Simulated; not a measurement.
Wanted: the native input for a run.

```
Task                              : single point
Functional                        : PBE
Potentials or basis               : built-in PAW
Cutoff                            : 420 eV (not typed: the program's choice for these potentials)
k mesh                            : 9 × 9 × 1
Occupations                       : fermi-dirac, width 0.05 eV
Spin                              : no spin polarisation
Boundary along the surface normal : dipole_correction
Miller                            : [0, 0, 1]
Bulk formula                      : TiAg
```

Slab: Ti4Ag3, a slab with vacuum.

```xyz
7
Lattice="2.9020 0.0000 0.0000 0.0000 2.9020 0.0000 0.0000 0.0000 27.2310" Properties=species:S:1:pos:R:3 pbc="T T T"
Ti    1.4510    1.4510    7.5000
Ag    0.0000    0.0000    9.5385
Ti    1.4510    1.4510   11.5770
Ag    0.0000    0.0000   13.6155
Ti    1.4510    1.4510   15.6540
Ag    0.0000    0.0000   17.6925
Ti    1.4510    1.4510   19.7310
```

The cell isn't the ideal one: the (0 0 1) slab of TiAg, cut from the database cell, not relaxed.

The input as run:

input.yaml

```yaml
crystal:
  lattice:
    - [2.902, 0.0, 0.0]
    - [0.0, 2.902, 0.0]
    - [0.0, 0.0, 27.231]
  atoms:
    - { symbol: Ti, position: [0.5, 0.5, 0.2754213947] }
    - { symbol: Ag, position: [0.0, 0.0, 0.3502809298] }
    - { symbol: Ti, position: [0.5, 0.5, 0.4251404649] }
    - { symbol: Ag, position: [0.0, 0.0, 0.5] }
    - { symbol: Ti, position: [0.5, 0.5, 0.5748595351] }
    - { symbol: Ag, position: [0.0, 0.0, 0.6497190702] }
    - { symbol: Ti, position: [0.5, 0.5, 0.7245786053] }
hamiltonian:
  xc: pbe
  pseudopotentials: { kind: paw }
kpoints:
  mp_grid: { grid: [9, 9, 1] }
scf:
  occupations: { method: fermi_dirac, width: 0.05 }
output:
  forces: true
  eigenvalues: true
  write_density: true
  write_potential: true
  elf: true
  volumetric_format: npy
efield:
  axis: 3
  dipole_correction: true
  ramp_width: 0.04
```

Potentials or basis: built-in PAW.

Command:

```sh
$ dft run input.yaml --threads 4 --pin off --max-ram 11264MiB --backend cpu --events-out ev --progress --plain --runs-dir out
```

Results of the run:

- Largest force: 0.061 eV/Å
- Band gap on the k mesh: none (metal or under the smearing width)
- Work function of the upper face: 4.04 eV
- Work function of the lower face: 4.04 eV
- Dipole across the slab: 0.000 e·Å

Run time: 6.5 s on 4 threads of Arm Neoverse V2, with other jobs on the host, peak memory 0.69 GiB.
